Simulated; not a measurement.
# Tl⁺ in [Hg]: an all-electron calculation

Aim: the levels, the sizes of the orbitals and the parts of the energy of the thallium ion Tl+.

Program: a radial shooting solver on a logarithmic mesh, Libxc functionals. Level of theory: Dirac Kohn-Sham, exchange-only LDA, spin-unpolarised, spherical densities, point nucleus. These are calculated values, not measurements, unless marked.

**1. The system**

* element: thallium (Z = 81)
* charge: +1
* electrons: 80
* configuration: [Hg]

The outer shells:

Tl⁺
```
[Xe] core
4f [↑↓][↑↓][↑↓][↑↓][↑↓][↑↓][↑↓]
5d [↑↓][↑↓][↑↓][↑↓][↑↓]
6s [↑↓]
```

**2. The run**

Settings of this run:

```text
Z 81
configuration [Hg] 6p0 7s0 5f0 6d0
relativity Dirac
functional lda,
spin unpolarised
j_filling energy
nucleus point
c 137.035999084
```

On the command line:

```sh
> python run_ks.py task.json out
```

All runs below come from this command, one after another.

**Question.** What will this run give?

As calculated:

| quantity | value |
| --- | --- |
| total energy | -20269.1631 hartree |
| exchange-correlation share of it | 1.79 % |
| −T/E | 1.1593 |
| highest occupied level | 6s1/2, -15.445 eV |
| most extended occupied level | 6s1/2, <r> = 2.40 bohr |
| radius at density 0.001 e/bohr³ | 3.98 bohr |
| maxima of the radial density | 4 |
| ionisation energy, NIST | 20.428 (exp.) eV |

The radial density shows 4 maxima for 6 occupied principal shells; where shells overlap, one shows as a shoulder or not at all. −T/E is 1.159: with relativity the kinetic term as defined here no longer equals −E. Minus the highest eigenvalue, 15.445 eV, is 76 % of the tabulated ionisation energy (20.428 eV); the potential of a semilocal functional falls off too fast, so its top eigenvalue is too shallow. 

**Sources of the measured values.**

NIST reports: ionisation energy of Tl⁺ 20.4283 eV.

The run behind this needed 0.27 s of wall time on one thread (processor not recorded).
